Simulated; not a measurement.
# AlGeH5 (singlet): one geometry, many settings at distance Al2–H7 = 3.480 Å, part 2 of 2

Gaussian basis; the settings change from run to run.

**9. BCCD on UHF/cc-pVDZ**

in.yaml reads:

```yaml
crystal:
  periodic: [false, false, false]
  atoms:
    - {symbol: Ge, position_ang: [0.000000, 0.016765, 0.694339]}
    - {symbol: Al, position_ang: [0.000000, 0.016891, -1.784374]}
    - {symbol: H, position_ang: [0.000000, 1.424891, 1.319273]}
    - {symbol: H, position_ang: [1.232737, -0.722885, 1.255410]}
    - {symbol: H, position_ang: [-1.232737, -0.722885, 1.255410]}
    - {symbol: H, position_ang: [0.000000, 1.374041, -2.608403]}
    - {symbol: H, position_ang: [0.000000, -3.013515, -3.495233]}
basis:
  gaussian: {orbitals: cc-pVDZ}
magnetization: {spin_polarized: true, initial_magnetization: 0}
correlation: {method: bccd, electrons: outside_noble_gas}
output: {forces: true}
```

Run with:

```console
$ dft run in.yaml --threads 1 --pin off --events-out ev --progress --plain --max-ram 2393MiB
```

What it wrote:

```text
Functional definition: HF
  name "HF"
  cite "Fock, Z. Phys. 61, 126 (1930) doi:10.1007/BF01340294"
  parent pbe
  exchange = exact_x
  correlation = 0
722 factors; integrals over basis functions are off by at most 1.0e-3 eV
mean field evaluation 1: about -63127.3948 eV, gradient 1.1e1 eV
mean field evaluation 2: about -63127.4077 eV, gradient 1.1e1 eV
mean field evaluation 4: about -63129.5619 eV, gradient 1.3e0 eV
mean field evaluation 8: about -63129.5928 eV, gradient 1.2e-3 eV
mean field evaluation 16: about -63131.4054 eV, gradient 2.1e-2 eV
mean field evaluation 32: about -63129.5423 eV, gradient 1.3e0 eV
mean field evaluation 64: about -63131.4054 eV, gradient 1.8e-6 eV
mean field evaluation 96: about -63131.3949 eV, gradient 5.2e-1 eV
mean field evaluation 128: about -63129.7693 eV, gradient 7.4e-1 eV
mean field evaluation 160: about -63129.7872 eV, gradient 1.3e-2 eV
mean field evaluation 192: about -63129.7828 eV, gradient 1.7e-1 eV
mean field evaluation 224: about -63126.6344 eV, gradient 8.0e-4 eV
mean field evaluation 256: about -63126.4847 eV, gradient 5.3e0 eV
mean field evaluation 288: about -63129.7870 eV, gradient 3.8e-2 eV
mean field -63131.40536665 eV, -2320.0363552210 hartree, gradient 1.1e-6 eV, S^2 0.943314; 11 other end points of the search recorded, 0 dependent functions left out
determinant -63131.40536665 eV, -2320.0363552210 hartree, with singles and doubles -63136.59098408 eV, -2320.2269231464 hartree
determinant -63129.78722571 eV, -2319.9768896383 hartree, with singles and doubles -63135.08500521 eV, -2320.1715794439 hartree
determinant -63127.98768153 eV, -2319.9107576093 hartree, with singles and doubles -63134.91213848 eV, -2320.1652267087 hartree
19 core orbitals not correlated: weight in the atoms' cores, before any rotation towards them, 0.999 or more for the frozen orbitals, at most 0.000 for the correlated occupied ones
reference -63131.40536665 eV, -2320.0363552210 hartree; 6, 6 occupied and 45, 45 virtual orbitals, 722 factors
second order -4.07495201 eV of doubles, -0.00000000 eV of singles
cycle   1  -5.18450959 eV  change    1.1e-3 eV  update   7.6e-3
cycle   2  -5.18526928 eV  change   -7.6e-4 eV  update   6.5e-3
cycle   3  -5.19093919 eV  change   -5.7e-3 eV  update   6.1e-3
cycle   4  -5.21331493 eV  change   -2.2e-2 eV  update   5.3e-3
cycle   5  -5.21814724 eV  change   -4.8e-3 eV  update   4.6e-3
cycle   6  -5.21507066 eV  change    3.1e-3 eV  update   4.5e-3
cycle   7  -5.23495814 eV  change   -2.0e-2 eV  update   2.3e-3
cycle   8  -5.22859465 eV  change    6.4e-3 eV  update   4.7e-3
cycle   9  -5.22852345 eV  change    7.1e-5 eV  update   2.4e-3
cycle  10  -5.22249127 eV  change    6.0e-3 eV  update   1.8e-3
cycle  11  -5.22300855 eV  change   -5.2e-4 eV  update   1.4e-4
cycle  12  -5.22273776 eV  change    2.7e-4 eV  update   1.5e-4
cycle  13  -5.22256268 eV  change    1.8e-4 eV  update   6.6e-5
cycle  14  -5.22254799 eV  change    1.5e-5 eV  update   1.4e-5
cycle  15  -5.22254363 eV  change    4.4e-6 eV  update   4.8e-6
cycle  16  -5.22254057 eV  change    3.1e-6 eV  update   2.4e-6
cycle  17  -5.22254129 eV  change   -7.2e-7 eV  update   1.1e-6
cycle  18  -5.22254104 eV  change    2.6e-7 eV  update   5.7e-7
WARN: the results are in doubt because among natural orbitals the method converges to other amplitudes
the calculation of the forces begins
Total energy: -63136.62790769 eV, -2320.2282800641 hartree
Atom 0 at     0.000000     0.016765     0.694339 Å, force     0.000000    -0.060896     0.391458 eV/Å
Atom 1 at     0.000000     0.016891    -1.784374 Å, force    -0.000000    -0.483233    -0.544367 eV/Å
Atom 2 at     0.000000     1.424891     1.319273 Å, force     0.000000     0.165727     0.047506 eV/Å
Atom 3 at     1.232737    -0.722885     1.255410 Å, force     0.108912    -0.059833     0.002332 eV/Å
Atom 4 at    -1.232737    -0.722885     1.255410 Å, force    -0.108912    -0.059833     0.002332 eV/Å
Atom 5 at     0.000000     1.374041    -2.608403 Å, force    -0.000000     0.110720    -0.116782 eV/Å
Atom 6 at     0.000000    -3.013515    -3.495233 Å, force     0.000000     0.387347     0.217521 eV/Å
Dipole moment:    -0.000000     0.082658    -0.032262 e Å
In doubt: among natural orbitals the method converges to other amplitudes
```

Run time: 22 s. Hardware: 1 thread of Arm Neoverse V2, shared host; peak memory 0.34 GiB.

From the report: ⟨S²⟩ of the determinant 0.943 (pure singlet: 0.00); correlation -5.2225 eV; largest double amplitude 0.22. The determinant is far from a pure spin state, so its energy mixes those of several spin states (harmless only where they are near-degenerate, as at dissociation). The program marks this result as in doubt; its last lines say why.

**10. MP2 on RHF/STO-3G**

Changes to in.yaml since step 9:

```diff
@@ -11,5 +11,5 @@
 basis:
-  gaussian: {orbitals: cc-pVDZ}
-magnetization: {spin_polarized: true, initial_magnetization: 0}
-correlation: {method: bccd, electrons: outside_noble_gas}
-output: {forces: true}
+  gaussian: {orbitals: STO-3G}
+magnetization: {spin_polarized: false}
+hamiltonian: {pseudopotentials: {relativity: scalar}}
+correlation: {method: mp2, electrons: valence}
```

The command is unchanged.

What it wrote:

```text
Functional definition: HF
  name "HF"
  cite "Fock, Z. Phys. 61, 126 (1930) doi:10.1007/BF01340294"
  parent pbe
  exchange = exact_x
  correlation = 0
333 factors; integrals over basis functions are off by at most 8.1e-5 eV
mean field evaluation 1: about -62867.4934 eV, gradient 1.5e1 eV
mean field evaluation 2: about -62867.4912 eV, gradient 1.5e1 eV
mean field evaluation 4: about -62870.2217 eV, gradient 9.0e0 eV
mean field evaluation 8: about -62871.4860 eV, gradient 2.5e-1 eV
mean field evaluation 16: about -62869.6981 eV, gradient 5.6e-2 eV
mean field -62871.48431080 eV, -2310.4844325991 hartree, gradient 8.2e-6 eV, S^2 0.000000; 2 other end points of the search recorded, 0 dependent functions left out; unrestricted orbitals would lower it
mean field evaluation 32: about -62875.8399 eV, gradient 1.7e-4 eV
unrestricted determinant -62875.83989461 eV, -2310.6444973518 hartree, S^2 0.9961
14 core orbitals not correlated: weight in the atoms' cores, before any rotation towards them, 0.999 or more for the frozen orbitals, at most 0.000 for the correlated occupied ones
reference -62871.48431080 eV, -2310.4844325991 hartree; 11, 11 occupied and 7, 7 virtual orbitals, 333 factors
second order -4.21980587 eV of doubles, -0.00000000 eV of singles
WARN: the method's energy lies above the unrestricted determinant's, so it is not that of the lowest state
Total energy: -62875.70411666 eV, -2310.6395076044 hartree
Relativity: scalar
```

It took 0.36 s on 1 thread of Arm Neoverse V2, shared host.

The report marks this result as in doubt.

**11. All runs side by side**

 † marks a result that the program doubts.

| level | correlated | functions | energy (eV) | time |
| --- | --- | --- | --- | --- |
| HF/def2-SVP |  | 75 | -63121.1708 | 1.5 s |
| MP2 on RHF/cc-pVDZ | outside noble gas | 70 | -63134.6394 | 2.8 s |
| CCSD on UHF/STO-3G | outside noble gas | 32 | -62411.7453 | 1.7 s |
| BCCD(T) on RHF/cc-pVDZ † | outside noble gas | 70 | -63136.8583 | 2.7 s |
| HF/cc-pVDZ |  | 70 | -63129.5928 | 0.54 s |
| MP2 on UHF/cc-pVDZ | outside noble gas | 70 | -63135.4803 | 3.7 s |
| BCCD(T)/cc-pVDZ (on r2SCAN orbitals) † | outside noble gas | 70 | -63136.6122 | 8.5 s |
| BCCD on UHF/cc-pVDZ † | outside noble gas | 70 | -63136.6279 | 22 s |
| MP2 on RHF/STO-3G (relativity set) † | valence | 32 | -62875.7041 | 0.36 s |

**12. Results**

This closing draws on all 2 parts.

| quantity | value |
| --- | --- |
| runs | 9 |
| quickest | MP2 on RHF/STO-3G (relativity set) †, 0.36 s |
| slowest | BCCD on UHF/cc-pVDZ †, 22 s |

What this shows: Total energies in different bases, with other cores or another treatment of relativity can't be set against each other. BCCD on UHF/cc-pVDZ † took 61 times as long as MP2 on RHF/STO-3G (relativity set) †; the jobs differ in more than the method.
